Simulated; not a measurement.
**K2S(100) (Fm-3m bulk, slab 7 Å thick): simulated STM**

Aim: relax K2S(100) (Fm-3m bulk, slab 7 Å thick), then simulate its STM images at several biases.

Computed with an electronic-structure code (DFT PBE, scalar-relativistic, plane waves, PAW, unless a step's input says otherwise).

## (1) The structure to begin with

The structure is tetragonal, space group P4/mmm (No. 123). Conventional cell: a = 5.226 Å, b = 5.226 Å, c = 25.391 Å, α = 90.00°, β = 90.00°, γ = 90.00°. S (site symmetry 4mm) is surrounded by 4 K at 3.20 Å. K (site symmetry 2mm) has 4 S at 3.20 Å as nearest neighbours. S (site symmetry 4/mmm) is surrounded by 8 K at 3.20 Å.

Coordinates:

```cif
data_structure
_symmetry_space_group_name_H-M 'P4/mmm'
_symmetry_Int_Tables_number 123
_cell_length_a 5.2262
_cell_length_b 5.2262
_cell_length_c 25.3910
_cell_angle_alpha 90.000
_cell_angle_beta 90.000
_cell_angle_gamma 90.000
_cell_volume 693.52
loop_
_atom_site_label
_atom_site_type_symbol
_atom_site_symmetry_multiplicity
_atom_site_Wyckoff_symbol
_atom_site_fract_x
_atom_site_fract_y
_atom_site_fract_z
_atom_site_occupancy
S1 S 2 h 0.50000 0.50000 0.35446 1
K1 K 4 i 0.00000 0.50000 0.42723 1
S2 S 1 b 0.00000 0.00000 0.50000 1
```

Slab cut from the bulk at the bulk's listed lattice constants, lower half held.

## (2) Relaxing the atoms

File input.yaml:

```yaml
crystal:
  lattice:
    - [5.22622622, 0.0, 0.0]
    - [0.0, 5.22622622, 0.0]
    - [0.0, 0.0, 25.3910001734]
  atoms:
    - { symbol: S, position: [0.5, 0.5, 0.354456301] }
    - { symbol: K, position: [0.0, 0.5, 0.4272281505] }
    - { symbol: K, position: [0.5, 0.0, 0.4272281505] }
    - { symbol: S, position: [0.0, 0.0, 0.5] }
    - { symbol: K, position: [0.5, 0.0, 0.5727718495] }
    - { symbol: K, position: [0.0, 0.5, 0.5727718495] }
    - { symbol: S, position: [0.5, 0.5, 0.645543699] }
basis:
  ecutwfc: 420
  fft_grid_basis: typed
kpoints:
  mp_grid: { grid: [5, 5, 1] }
hamiltonian:
  xc: pbe
scf:
  occupations: { method: gaussian, width: 0.05 }
output:
  forces: true
  eigenvalues: true
efield:
  axis: 3
  dipole_correction: true
  ramp_width: 0.04
relax:
  adjacent_minimum: "off"
  f_tol: 0.04
  max_steps: 40
  constraints: [{ sites: [0, 1, 2] }]
```

Command:

```
> dft run input.yaml --threads 1 --pin off --max-ram 2211MiB --backend cpu --events-out ev --progress --plain --runs-dir out
```

The log of the run, cut to the lines that bear on the results:

```text
Warning: RAYON_NUM_THREADS=1 ignored (pool sized by the plan → 1); use --threads N
[...]
Pseudopotentials: kind: paw
Pseudopotential: S, paw, valence charge 6, recommended cutoff 420 eV (normal), S.paw
Pseudopotential: K, paw, valence charge 9, recommended cutoff 420 eV (normal), K.paw
Functional definition: PBE
[...]
Crystal: 7 atoms, lattice volume = 693.516 Å³
Basis set: ecut = 420 eV, 13597 PW (Γ), exchange–correlation on 72×72×360 points (8 copies of the dense FFT grid, shifted against one another)
Bands: 34, of which v1, the nominal top of the filled ones, is band 27 counted from 1 (26 counted from 0)
Symmetry: 8 space group operations
k-points: 6 of 25
[...]
SCF iter   1: F=—  HF=-8860.200223 eV  |F-HF|=—  |Δ(HF+E_count)|=         —  Δρ=1.40e-3  dr2=7.40e-2  ethr=1.77e-3  p=0.000 e·Å  D=4.15e-15 V/Å  ΔV_dip=-0.00 eV  dr2_dipole=3.12e-7  V_vac-E_F(+/−)=6.81/6.81 eV  ⟨swp⟩=14.8  Hψ=1304  notcnv=0  defer=5
[...]
relax step   1: F+E_penalty+E_count = -8860.19442207 eV  Δ(F+E_penalty+E_count) = +0.000e0 eV  max|allowed force component| = 5.920e-1 eV/Å  Δτ_max = 0.0000 Å  (10 SCF iters, dr2 threshold 4.00e-5 eV, accepted)
[...]
relax step   3: F+E_penalty+E_count = -8860.33829626 eV  Δ(F+E_penalty+E_count) = -4.002e-2 eV  max|allowed force component| = 7.759e-2 eV/Å  Δτ_max = 0.1923 Å  (16 SCF iters, dr2 threshold 7.25e-6 eV, accepted)
[...]
relax step   4: F+E_penalty+E_count = -8860.34149333 eV  Δ(F+E_penalty+E_count) = -3.197e-3 eV  max|allowed force component| = 1.546e-2 eV/Å  Δτ_max = 0.0285 Å  (12 SCF iters, accepted)
SCF converged after 12 iterations
Free energy (F): -8860.341493 eV
[...]
E sigma→0 (E₀):  -8860.312778 eV
Entropy (-TS):   -0.057430 eV (-8.204 meV/atom)
Fermi energy:    -3.640339 eV
Dipole field:    D = 0.013999 V/Å  (p = 0.053651 e·Å, saw-weighted, corrected)
Work function:   Φ+ = 6.4888 eV   Φ− = 6.8442 eV
Levels:          The Fermi level and band energies are counted from a zero that moves with the ramp; work functions are not
[...]
--- Forces (eV/Å), atoms counted from 1 ---
  atom   1  S      0.00000000    -0.00000000     0.56107398
  atom   2  K     -0.00000000    -0.00000000    -0.27677468
  atom   3  K     -0.00000000     0.00000000    -0.27677468
  atom   4  S     -0.00000000    -0.00000000    -0.01546040
  atom   5  K      0.00000000    -0.00000000     0.00650071
  atom   6  K     -0.00000000    -0.00000000     0.00650071
  atom   7  S     -0.00000000    -0.00000000    -0.00511217
[...]
--- Band table (eV; the first three rows and the last of 6) ---
[...]
--- Relaxed structure (4 steps of the walk, 4 accepted, 0 SCFs on fresh bases) ---
  F+E_penalty+E_count = -8860.34149333 eV   max|allowed force component| = 1.546e-2 eV/Å
  atoms:
    - { symbol: S, position: [0.5, 0.5, 0.354456301] }
    - { symbol: K, position: [0.0, 0.5, 0.42722815050000007] }
    - { symbol: K, position: [0.5, 0.0, 0.42722815050000007] }
    - { symbol: S, position: [6.010381477783412e-19, 0.0, 0.5006367400321062] }
    - { symbol: K, position: [0.5, 0.0, 0.5782557317806278] }
    - { symbol: K, position: [5.176402114502963e-18, 0.5, 0.5782557317806278] }
    - { symbol: S, position: [0.5, 0.5, 0.634643061916781] }
```

Run time: 59 s. Hardware: 1 thread of Arm Neoverse V2, shared host; peak memory 0.62 GiB.

The steps of the relaxation:

```
step  E - E(step 1) (eV/cell)  largest force component (eV/Å)
   1                   0.0000                          0.5920
   2                  -0.1038                          0.3407
   3                  -0.1439                          0.0776
   4                  -0.1471                          0.0155
```

Step 1 is the start.

The cell repeats along c, and a dipole correction in the vacuum removes the field between the copies.

Atoms 1, 2, 3, counted from 1, stay fixed.

Read from this run: work function 6.49 eV (top face), 6.84 eV (bottom face); dipole along +c 0.054 e·Å per cell.

## (3) Densities by energy window

The windows are in eV from the zero of bias; a denser mesh resolves them.

File input.yaml:

```yaml
crystal:
  lattice:
    - [5.22622622, 0.0, 0.0]
    - [0.0, 5.22622622, 0.0]
    - [0.0, 0.0, 25.3910001734]
  atoms:
    - { symbol: S, position: [0.5, 0.5, 0.354456301] }
    - { symbol: K, position: [0.0, 0.5, 0.4272281505] }
    - { symbol: K, position: [0.5, 0.0, 0.4272281505] }
    - { symbol: S, position: [0.0, 0.0, 0.50063674] }
    - { symbol: K, position: [0.5, 0.0, 0.5782557318] }
    - { symbol: K, position: [0.0, 0.5, 0.5782557318] }
    - { symbol: S, position: [0.5, 0.5, 0.6346430619] }
basis:
  ecutwfc: 420
  fft_grid_basis: typed
kpoints:
  mp_grid: { grid: [17, 17, 1] }
hamiltonian:
  xc: pbe
scf:
  occupations: { method: gaussian, width: 0.05 }
output:
  forces: true
  eigenvalues: true
  band_densities:
    - { e_range: [-2.0, -1.0] }
    - { e_range: [-1.0, -0.5] }
    - { e_range: [-0.5, -0.25] }
    - { e_range: [-0.25, 0.0] }
    - { e_range: [0.0, 0.25] }
    - { e_range: [0.25, 0.5] }
    - { e_range: [0.5, 1.0] }
    - { e_range: [1.0, 1.5] }
  band_residual_tolerance: 1.0e-05
  write_potential: true
  elf: true
  write_density: true
  volumetric_format: npy
efield:
  axis: 3
  dipole_correction: true
  ramp_width: 0.04
checkpoint:
  read: start.run
  write: ck
  compress: false
  write_wavefunctions: false
  write_every: 100000
```

Command:

```
> dft run input.yaml --threads 1 --pin off --max-ram 2211MiB --backend cpu --events-out ev --progress --plain --runs-dir out
```

The log of the run:

```text
Warning: RAYON_NUM_THREADS=1 ignored (pool sized by the plan → 1); use --threads N
Engine: dft, aarch64-unknown-linux-gnu
[... 4 set-up lines as earlier in the session ...]
  parameter kappa = 0.804
  parameter beta = 0.06672455060314922
  exchange = pbe_x(kappa = kappa, mu = beta*pi^2/3)
  correlation = pbe_c(beta = beta)
Crystal: 7 atoms, lattice volume = 693.516 Å³
Basis set: ecut = 420 eV, 13597 PW (Γ), exchange–correlation on 72×72×360 points (8 copies of the dense FFT grid, shifted against one another)
Bands: 34, of which v1, the nominal top of the filled ones, is band 27 counted from 1 (26 counted from 0)
[... 1 set-up line as earlier in the session ...]
Space group: P4mm (ITA 99), of the structure as read, at distance tolerance 8.9e-5 Å
k-points: 45 of 289
Non-local potential: S, projectors of the file, l = 0: 2, l = 1: 2, l = 2: 2
Non-local potential: K, projectors of the file, l = 0: 3, l = 1: 2, l = 2: 2
PAW form: soft (Blöchl's): semilocal exchange-correlation on the pseudo side does not see the compensation charge
PAW one-centre angular grid: S, 110 points (default); XC on 64 Gauss nodes
PAW one-centre angular grid: K, 110 points (default); XC on 64 Gauss nodes
Initial density: read from a saved state, or passed on in memory by an earlier SCF of this step, an earlier step, the calling program or the single point that the run made first
Stability of the state it starts from, as read at its close in the unpolarized treatment: not read negative (Ritz values of 1 − χ₀K, real part plus size of imaginary part, from 1.1 to 1.3, by its mixing steps under the symmetry group of the SCF that read it)
Initial wavefunctions: pseudopotential atomic-orbital guess
Functional: x = pbe(κ = 0.804, μ = 0.2195149727645171), c = pbe(β = 0.06672455060314922)
iter 1 solved again at ethr=5.09e-6 eV; its pass at ethr=3.10e-3 eV (dr2=2.75e-3 eV) is discarded
SCF iter   1: F=—  HF=-8860.339155 eV  |F-HF|=—  |Δ(HF+E_count)|=         —  Δρ=1.77e-4  dr2=1.93e-3  ethr=5.09e-6  p=0.053 e·Å  D=1.40e-2 V/Å  ΔV_dip=-0.35 eV  dr2_dipole=6.60e-4  V_vac-E_F(+/−)=6.49/6.84 eV  ⟨swp⟩=3.4  Hψ=12523  notcnv=0
efield: sawtooth ramp at fractional position 0.9800 (handed on by an earlier solve), width 0.0400; the density the first Hamiltonian is built on has a dipole p = 0.053 e·Å; the dipole correction subtracts the counter field D = 1.40e-2 V/Å, which shifts the + side's vacuum level by -0.35 eV against the − side's; the planar-averaged density in the ramp window peaks in size at 1.0e-7 e/Å³
preconditioner: auto → LDOS  [metal: Δε(μ)=0.001 eV  Ē_g=12.585 eV  σ=0.050 eV  W_gap=0.01  n_scr=78 (ndim 8)  ℏωp=9.6 eV  f_vac=0.632  D(μ)=48.39/eV (n_scr^D=508)  β→1.0]
SCF iter   2: F=—  HF=-8860.339241 eV  |F-HF|=—  |Δ(HF+E_count)|=   8.58e-5  Δρ=4.02e-4  dr2=9.61e-4  ethr=3.58e-6  p=0.054 e·Å  D=1.40e-2 V/Å  ΔV_dip=-0.36 eV  dr2_dipole=1.63e-5  V_vac-E_F(+/−)=6.49/6.84 eV  ⟨swp⟩=1.0  Hψ=1530  notcnv=0
SCF iter   3: F=—  HF=-8860.339160 eV  |F-HF|=—  |Δ(HF+E_count)|=   8.01e-5  Δρ=1.42e-4  dr2=1.56e-4  ethr=1.78e-6  p=0.054 e·Å  D=1.40e-2 V/Å  ΔV_dip=-0.35 eV  dr2_dipole=1.89e-5  V_vac-E_F(+/−)=6.49/6.84 eV  ⟨swp⟩=1.0  Hψ=1530  notcnv=0
SCF iter   4: F=—  HF=-8860.339161 eV  |F-HF|=—  |Δ(HF+E_count)|=   8.53e-8  Δρ=7.59e-5  dr2=3.40e-5  ethr=2.89e-7  p=0.053 e·Å  D=1.40e-2 V/Å  ΔV_dip=-0.35 eV  dr2_dipole=1.17e-8  V_vac-E_F(+/−)=6.49/6.84 eV  ⟨swp⟩=1.0  Hψ=1530  notcnv=0
SCF iter   5: F=—  HF=-8860.339465 eV  |F-HF|=—  |Δ(HF+E_count)|=   3.05e-4  Δρ=5.64e-6  dr2=5.66e-7  ethr=6.30e-8  p=0.053 e·Å  D=1.40e-2 V/Å  ΔV_dip=-0.35 eV  dr2_dipole=1.13e-9  V_vac-E_F(+/−)=6.49/6.84 eV  ⟨swp⟩=1.0  Hψ=1530  notcnv=0
SCF iter   6: F=—  HF=-8860.339466 eV  |F-HF|=—  |Δ(HF+E_count)|=   6.05e-7  Δρ=4.82e-6  dr2=4.97e-7  ethr=1.85e-10  p=0.054 e·Å  D=1.40e-2 V/Å  ΔV_dip=-0.35 eV  dr2_dipole=6.12e-8  V_vac-E_F(+/−)=6.49/6.84 eV  ⟨swp⟩=25.7  Hψ=13594  notcnv=0
SCF iter   7: F=—  HF=-8860.339466 eV  |F-HF|=—  |Δ(HF+E_count)|=   2.08e-9  Δρ=3.85e-6  dr2=1.90e-7  ethr=9.20e-10  p=0.054 e·Å  D=1.40e-2 V/Å  ΔV_dip=-0.35 eV  dr2_dipole=9.85e-10  V_vac-E_F(+/−)=6.49/6.84 eV  ⟨swp⟩=1.0  Hψ=1530  notcnv=0
SCF iter   8: F=—  HF=-8860.339466 eV  |F-HF|=—  |Δ(HF+E_count)|=   8.73e-8  Δρ=2.23e-6  dr2=1.05e-7  ethr=1.85e-10  p=0.054 e·Å  D=1.40e-2 V/Å  ΔV_dip=-0.35 eV  dr2_dipole=3.15e-9  V_vac-E_F(+/−)=6.49/6.84 eV  ⟨swp⟩=16.4  Hψ=11604  notcnv=0
SCF iter   9: F=-8860.339466 eV  HF=-8860.339466 eV  |F-HF|=1.68e-8  |Δ(HF+E_count)|=   3.95e-8  Δρ=9.89e-7  dr2=2.32e-8  ethr=1.85e-10  p=0.054 e·Å  D=1.40e-2 V/Å  ΔV_dip=-0.35 eV  dr2_dipole=2.23e-10  V_vac-E_F(+/−)=6.49/6.84 eV  ⟨swp⟩=14.7  Hψ=10269  notcnv=0
SCF 1 converged in 9 iterations: F = -8860.339466 eV  dr2 = 2.32e-8
WARN: The output density's exchange-correlation potential varies sharply where the density is thin. Do not read a vacuum level from v_tot or v_xc, or from such a field of the output density. On a cell that repeats whose density bears no net charge and no dipole along the vacuum's axis use v_es (v_loc + v_h of the components); under efield.dipole_correction with no amplitude use v_es + v_field, which holds any external_charges[].barrier, or the levels of the report's work_function block, which leave it out; under a non-zero efield.amplitude the vacuum is tilted and has no level; on a cell that repeats and bears such a dipole with no correction it is tilted too, and efield.dipole_correction with no amplitude gives each side of its ramp a level where efield: is served; in a cell that repeats whose density bears a net charge (total_charge, or a fill off its count) it is curved and has none; of a slab under crystal.periodic whose density bears no net charge use v_es, which has a level on each side, short of where the two are joined; of another it falls or rises all the way out and has none; of a slab beside external_charges read slab_vacuum_level instead, which it has where they leave it neutral. The grid or the basis barely resolves most such structure, and the values can differ between equally converged runs; as a rule a tighter scf.convergence.dr2_threshold does not remove it. Where the density itself ripples (under the LDA too) a higher basis.ecutwfc lessens it. The files hold the spikes' plane waves up to the density's cutoff. Files: v_tot_of_output_density and the like, and their columns of v_z.tsv (output.write_potential); v_xc_of_output_density and the like, and their columns of v_comp_z.tsv (output.write_potential_components). Measured: with its Gaussian average of σ = 0.25 Å subtracted twice, the exchange-correlation potential is over 0.1 eV at 516 of the grid points where the equally averaged density (valence and model cores) is under 1e-3 e/Å³, and 0.407 eV at the most among them, at an averaged density of 4.3e-4 e/Å³. The input density's (outcome.potential() and, of a run that writes arrays, v_tot and v_xc) is over 0.1 eV, so measured, at 513 points of its own thin density, 0.409 eV at the most. See output.write_potential in the manual, Limitations
SCF converged after 9 iterations
Free energy (F): -8860.339466 eV
Harris-Foulkes:  -8860.339466 eV  (|F-HF|=1.68e-8)
Internal energy: -8860.278818 eV  (E = F + TS)
E sigma→0 (E₀):  -8860.309142 eV
Entropy (-TS):   -0.060648 eV (-8.664 meV/atom)
Fermi energy:    -3.638201 eV
Dipole field:    D = 0.013954 V/Å  (p = 0.053479 e·Å, saw-weighted, corrected)
Work function:   Φ+ = 6.4866 eV   Φ− = 6.8409 eV
Levels:          The Fermi level and band energies are counted from a zero that moves with the ramp; work functions are not
--- Per-component energies (eV) ---
  E_band       = -791.144583
  E_kinetic    = 1335.686300
  E_local      = -21901.760868  (includes V_loc(G=0)·N_el)
  E_nonlocal   = 136.525250
  E_hartree    = 10344.114041
  E_xc         = -830.494583
  E_vxc        = -919.506448  (∫ρ·V_xc dr)
  E_paw        = -4928.123566  (= ΣΔE_a)
  E_vpaw       = -130.315355  (= ΣTr[D̂ρ^β])
  E_aug_tail   = -0.000008  (compensation charges beyond the density's cutoff)
  E_efield     = 0.000373  (sawtooth field / dipole correction)
  E_vefield    = -0.012408  (∫n·V_field dr)
  E_ewald      = 6983.774242
  E_smearing   = -0.060648  (= −TS)
  E_closure    = 0.000000  (closes the sum)
  Σ components = -8860.339466   (vs F -8860.339466, Δ=0.00e0)
--- Forces (eV/Å), atoms counted from 1 ---
  atom   1  S      0.00000000     0.00000000     0.56163232
  atom   2  K     -0.00000000     0.00000000    -0.27649748
  atom   3  K     -0.00000000     0.00000000    -0.27649748
  atom   4  S     -0.00000000     0.00000000    -0.01610116
  atom   5  K      0.00000000    -0.00000000     0.00710708
  atom   6  K     -0.00000000     0.00000000     0.00710708
  atom   7  S     -0.00000000     0.00000000    -0.00673238
  max |Σ_I F_I| component: 1.80e-5 eV/Å
--- Band table (eV; the first three rows and the last of 45) ---
  k-point 0: bands = ["-32.8116", "-32.7555", "-32.5165", "-32.4584", "-16.4671", "-16.4671", "-16.3958", "-16.2297", "-16.1910", "-16.1910", "-16.1736", "-16.1736", "-16.0986", "-15.9379", "-15.8877", "-15.8877", "-13.5121", "-13.4675", "-13.1831", "-4.2472", "-4.0197", "-3.8226", "-3.8042", "-3.8042", "-3.6451", "-3.6451", "-3.6179", "-3.6179", "-0.3806", "0.7586", "1.0794", "2.1743", "2.3113", "2.4730"]
  k-point 1: bands = ["-32.8111", "-32.7559", "-32.5160", "-32.4589", "-16.4671", "-16.4647", "-16.3930", "-16.2306", "-16.1926", "-16.1887", "-16.1776", "-16.1760", "-16.0954", "-15.9388", "-15.8929", "-15.8904", "-13.5080", "-13.4638", "-13.1821", "-4.2400", "-4.0248", "-3.8225", "-3.8025", "-3.8018", "-3.6526", "-3.6450", "-3.6289", "-3.6182", "-0.3429", "0.7743", "1.1009", "2.1761", "2.3222", "2.4819"]
  k-point 2: bands = ["-32.8096", "-32.7573", "-32.5145", "-32.4603", "-16.4665", "-16.4576", "-16.3853", "-16.2334", "-16.1983", "-16.1873", "-16.1855", "-16.1792", "-16.0870", "-15.9415", "-15.9076", "-15.8982", "-13.4973", "-13.4523", "-13.1794", "-4.2198", "-4.0417", "-3.8206", "-3.7977", "-3.7930", "-3.6735", "-3.6599", "-3.6447", "-3.6189", "-0.2344", "0.8213", "1.1637", "2.1822", "2.3531", "2.4960"]
  k-point 44: bands = ["-32.7830", "-32.7825", "-32.4868", "-32.4863", "-16.5980", "-16.5590", "-16.4389", "-16.2810", "-16.2792", "-16.2643", "-16.1577", "-16.1259", "-15.9865", "-15.9854", "-15.8566", "-15.8427", "-13.4026", "-13.2180", "-13.1203", "-4.2634", "-4.2590", "-3.9188", "-3.9148", "-3.7001", "-3.7000", "-3.6967", "-3.6072", "-3.5691", "0.1720", "1.4304", "1.6645", "2.1275", "2.1436", "2.7728"]
--- Band densities, each state counted as filled ---
  window                                       electrons  max residual (eV)  cut levels
  e_range: [-2, -1]                             0.000000                  -           0
  e_range: [-1, -0.5]                           2.359862             2.4e-9           0
  e_range: [-0.5, -0.25]                        3.190311             3.1e-9           0
  e_range: [-0.25, 0]                          11.107266             7.0e-9           0
  e_range: [0, 0.25]                            1.342561             1.1e-7           0
  e_range: [0.25, 0.5]                          0.000000                  -           0
  e_range: [0.5, 1]                             0.000000                  -           0
  e_range: [1, 1.5]                             0.000000                  -           0
```

It took 2.5 min on 1 thread of Arm Neoverse V2, shared host; peak memory 1.1 GiB.

This gives work function 6.49 eV (top face), 6.84 eV (bottom face); dipole along +c 0.053 e·Å per cell.

band_densities.tsv:

```
# window	n_electrons	max_residual_ev	n_cut_levels
# fermi_ev = -3.638201
# range_zeros_ev = -3.638201
# range_zeros_ev: from where a range's energies are measured, in spin up and in spin down where the run solves two channels
e_range_-2_-1	0.000000	-	0
e_range_-1_-0.5	2.359862	2.371e-9	0
e_range_-0.5_-0.25	3.190311	3.137e-9	0
e_range_-0.25_0	11.107266	7.047e-9	0
e_range_0_0.25	1.342561	1.056e-7	0
e_range_0.25_0.5	0.000000	-	0
e_range_0.5_1	0.000000	-	0
e_range_1_1.5	0.000000	-	0
```

## (4) STM images

Tersoff–Hamann simulation (s-wave tip); biases are sample biases.

Images at several biases, each described by its contrast.

```csv
bias,set point (e/Å³),corrugation,brightest over
−1.00 V,8.0 × 10⁻⁶,99 pm,top S atoms
−0.50 V,7.4 × 10⁻⁶,96 pm,top S atoms
−0.25 V,6.5 × 10⁻⁶,1.1 Å,top S atoms
+0.25 V,1.1 × 10⁻⁶,2.5 Å,top S atoms
```

The slab has states at the Fermi level, though not all of them need reach the top face. Its work function (top face) is 6.49 eV.

Constant-current image at a set point of 1.6 × 10⁻⁶ e/Å³, bias −0.25 V (filled states), over one surface cell. Columns run along a, rows up along b; exposed atoms at S (0.50, 0.50), K (0.50, 0.00), K (0.00, 0.50).

Ten even steps from '0' (0.00 pm) to '9' (86.97 pm):
```
0001233455555544332100
0012234455555554432110
1123445566666665544221
2224455677777766554322
3345566788888877665443
4445667788888887766544
4556778899999988877555
5556778899999998877655
5556788899999998887655
5556778899999998877655
4556778899999988877555
4456677889999988776554
3345566788888877665443
3334556677787776655433
1123445566666665544221
1112344556666655443211
0001233455555544332100
0001233445555544332100
```

The brightest spots lie over the top S atoms; the darkest points are over hollow sites. The corrugation is 87 pm at a mean tip height of 4.4 Å.

Constant-current image at a set point of 1.1 × 10⁻⁶ e/Å³, bias +0.25 V (empty states), over one surface cell. Columns run along a, rows up along b; exposed atoms at S (0.50, 0.50), K (0.50, 0.00), K (0.00, 0.50).

Values in Å, 9 rows by 11 columns:
```
0.13 0.49 1.08 1.31 1.50 1.56 1.56 1.46 1.31 1.08 0.49
0.84 1.10 1.57 1.78 1.95 2.00 2.00 1.91 1.78 1.57 1.10
1.23 1.47 1.90 2.09 2.25 2.30 2.30 2.21 2.09 1.90 1.47
1.43 1.66 2.07 2.25 2.41 2.45 2.45 2.37 2.25 2.07 1.66
1.49 1.71 2.12 2.30 2.46 2.50 2.50 2.42 2.30 2.12 1.71
1.43 1.66 2.07 2.25 2.41 2.45 2.45 2.37 2.25 2.07 1.66
1.23 1.47 1.90 2.09 2.25 2.30 2.30 2.21 2.09 1.90 1.47
0.84 1.10 1.57 1.78 1.95 2.00 2.00 1.91 1.78 1.57 1.10
0.13 0.49 1.08 1.31 1.50 1.56 1.56 1.46 1.31 1.08 0.49
```

The brightest spots lie over the top S atoms; the darkest points are over hollow sites. The corrugation is 2.5 Å at a mean tip height of 3.7 Å.

## (5) Decay, spin and depth

Decay of the current with height.

Near 4 Å the plane average falls as exp(−2.83 z/Å), a factor of 17 per ångström, which gives an apparent barrier of 7.6 eV (0.952 eV Å² times the slope squared). The vacuum level lies 6.49 eV above zero bias.

Shares of each window's states by atomic plane (%), top plane first:

```csv
window (eV),states,1 S,2 K2,3 S,4 K2,5 S
-1 to -0.5,2.36,18,12,53,9,8
-0.5 to -0.25,3.19,24,11,30,10,25
-0.25 to +0,11.11,29,9,22,8,31
+0 to +0.25,1.34,23,10,5,7,55
```

## (6) Results

```
                            quantity         value
             work function, top face       6.49 eV
         gap of the slab on its mesh  none (metal)
corrugation at −0.25 V, tip 4.4 Å up         87 pm
corrugation at +0.25 V, tip 3.7 Å up         2.5 Å
```

What this shows: At −0.25 V the brightest spots lie over the top S atoms; the darkest points are over hollow sites. At +0.25 V the brightest spots lie over the top S atoms; the darkest points are over hollow sites. This face of an ionic compound comes out without a gap; it is an unreconstructed cut run without spin, so the metallic surface may be the model's and not the real face's. The model has an s-wave tip and no tip-sample forces.
